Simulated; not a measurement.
# AlGaH (doublet): trial inputs and their diagnosis at distance Al1–H3 = 3.063 Å

3 inputs are run for AlGaH (doublet) as typed; the log has to tell whether the result can be used and what must change.

The runs use an electronic-structure code, Gaussian basis; the settings change from run to run.

21 further runs of the same task are left out: 2 for a known fault of the program, 15 that didn't finish, 4 set aside as unsound or not needed.

## Step 1: What is computed

The geometry derives from a PBE0/def2-TZVP stationary point (not a proven minimum). One bond is set to the value named and the two fragments are kept rigid. No spin-orbit coupling is included. The filled d shell of Ga may be among the frozen orbitals whatever the setting's name suggests; the logs give the count.

3 atoms, charge 0, spin multiplicity 2.

Atoms are counted from 1 here; the program's logs count them from 0.

Bond lengths: Al1–Ga2 2.671 Å.

## Step 2: Try 1

in.yaml reads:

```yaml
crystal:
  periodic: [false, false, false]
  atoms:
    - {symbol: Al, position_ang: [0.000000, 0.000000, -0.130833]}
    - {symbol: Ga, position_ang: [0.000000, 0.000000, -2.801333]}
    - {symbol: H, position_ang: [0.000000, 0.000000, 2.932167]}
basis:
  gaussian: {orbitals: 6-31G}
magnetization: {spin_polarized: false, initial_magnetization: 1}
correlation: {method: fic_mrcisd_q, electrons: valence, active_space: {window: {electrons: 3, orbitals: 3}, places: [1, 2]}}
accuracy: high
scf: {lower_state_search: off}
```

On the command line:

```
dft run in.yaml --threads 1 --pin off --events-out ev --progress --plain --max-ram 2393MiB
```

What it wrote:

```text
Error: invalid value for `correlation.active_space`: name one of window, places and ras
```

It took 0.03 s on 1 thread of Arm Neoverse V2, shared host.

**Diagnosis.** The run was refused. The active space is defined twice. Cure: keep one definition.

## Step 3: Try 2

in.yaml reads:

```yaml
crystal:
  periodic: [false, false, false]
  atoms:
    - {symbol: Al, position_ang: [0.000000, 0.000000, -0.069237]}
    - {symbol: Ga, position_ang: [0.000000, 0.000000, -1.482465]}
    - {symbol: H, position_ang: [0.000000, 0.000000, 1.551703]}
basis:
  gaussian: {orbitals: 6-31G}
magnetization: {spin_polarized: true, initial_magnetization: 1}
hamiltonian: {xc: hf}
scf: {lower_state_search: full}
output: {orbitals: {seedname: orbitals}}
```

Same command.

What it wrote, cut to the lines that bear on the results:

```text
Functional definition: HF
  name "HF"
  cite "Fock, Z. Phys. 61, 126 (1930) doi:10.1007/BF01340294"
  parent pbe
[...]
427 factors; integrals over basis functions are off by at most 8.8e-5 eV
[...]
mean field -58905.58811995 eV, -2164.7404357665 hartree, gradient 3.1e-5 eV, S^2 1.283268; 14 other end points of the search recorded, 0 dependent functions left out
reference -58905.58811995 eV, -2164.7404357665 hartree; 23, 22 occupied and 21, 22 virtual orbitals, 427 factors
Total energy: -58905.58811995 eV, -2164.7404357665 hartree
```

Run time: 2.8 s. Hardware: 1 thread of Arm Neoverse V2, shared host.

**Diagnosis.** The run converged, which proves nothing about the input. The coordinates are scaled by the bohr-ångström factor. The shortest distance is 1.41 Å, against 2.67 Å in the geometry of step 1. Its energy belongs to another geometry. To mend it, restore the coordinates in ångström.

## Step 4: Try 3

in.yaml reads:

```yaml
crystal:
  periodic: [false, false, false]
  atoms:
    - {symbol: Al, position_ang: [0.000000, 0.000000, -0.130833]}
    - {symbol: Ga, position_ang: [0.000000, 0.000000, -2.801333]}
    - {symbol: H, position_ang: [0.000000, 0.000000, 2.932167]}
basis:
  gaussian: {orbitals: def2-SVP, point_charges: [{charge: 1.00, position_ang: [4.973, 0.572, 0.752]}]}
magnetization: {spin_polarized: false, initial_magnetization: 1}
correlation: {method: sc_nevpt2, electrons: valence, active_space: {window: {electrons: 7, orbitals: 2}}}
```

Launched as before.

What it wrote:

```text
Functional definition: HF
  name "HF"
  cite "Fock, Z. Phys. 61, 126 (1930) doi:10.1007/BF01340294"
  parent pbe
  exchange = exact_x
  correlation = 0
528 factors; integrals over basis functions are off by at most 8.4e-4 eV
mean field evaluation 1: about -58917.3517 eV, gradient 1.2e1 eV
mean field evaluation 2: about -58917.3544 eV, gradient 1.2e1 eV
mean field evaluation 4: about -58918.6344 eV, gradient 7.5e0 eV
mean field evaluation 8: about -58919.4006 eV, gradient 5.1e-1 eV
mean field evaluation 16: about -58919.4067 eV, gradient 1.5e-6 eV
mean field evaluation 32: about -58919.3114 eV, gradient 8.8e-1 eV
mean field evaluation 64: about -58919.8342 eV, gradient 4.3e-1 eV
mean field evaluation 96: about -58919.5480 eV, gradient 3.2e0 eV
mean field evaluation 128: about -58918.3472 eV, gradient 3.5e0 eV
mean field evaluation 160: about -58919.3161 eV, gradient 4.0e-1 eV
mean field evaluation 192: about -58919.4067 eV, gradient 1.0e-5 eV
mean field -58919.84046136 eV, -2165.2641996528 hartree, gradient 1.3e-6 eV, S^2 0.750000; 22 other end points of the search recorded, 0 dependent functions left out
reference -58919.84046136 eV, -2165.2641996528 hartree; 23, 22 occupied and 32, 33 virtual orbitals, 528 factors
Error: 7 electrons in 2 orbitals form no window around the highest filled level of the reference
```

Run time: 3.3 s. Hardware: 1 thread of Arm Neoverse V2, shared host.

What is wrong: The run stopped with an error. The active window can't be built from these electrons and orbitals. Fix: choose counts that fit the spin, the electrons and the basis.

## Step 5: How the runs ended

```tsv
try	level	ended	cause	time
1	MRCISD+Q(3,3)/6-31G	refused	the active space is defined twice	0.03 s
2	HF/6-31G	converged	the coordinates are scaled by the bohr-ångström factor	2.8 s
3	NEVPT2(7,2)/def2-SVP	stopped by an error	the active window can't be built from these electrons and orbitals	3.3 s
```

1 refused, 1 converged, 1 stopped by an error. The input that converges on a wrong geometry or spin is the dangerous one: no error points at it, so geometry and ⟨S²⟩ have to be checked.
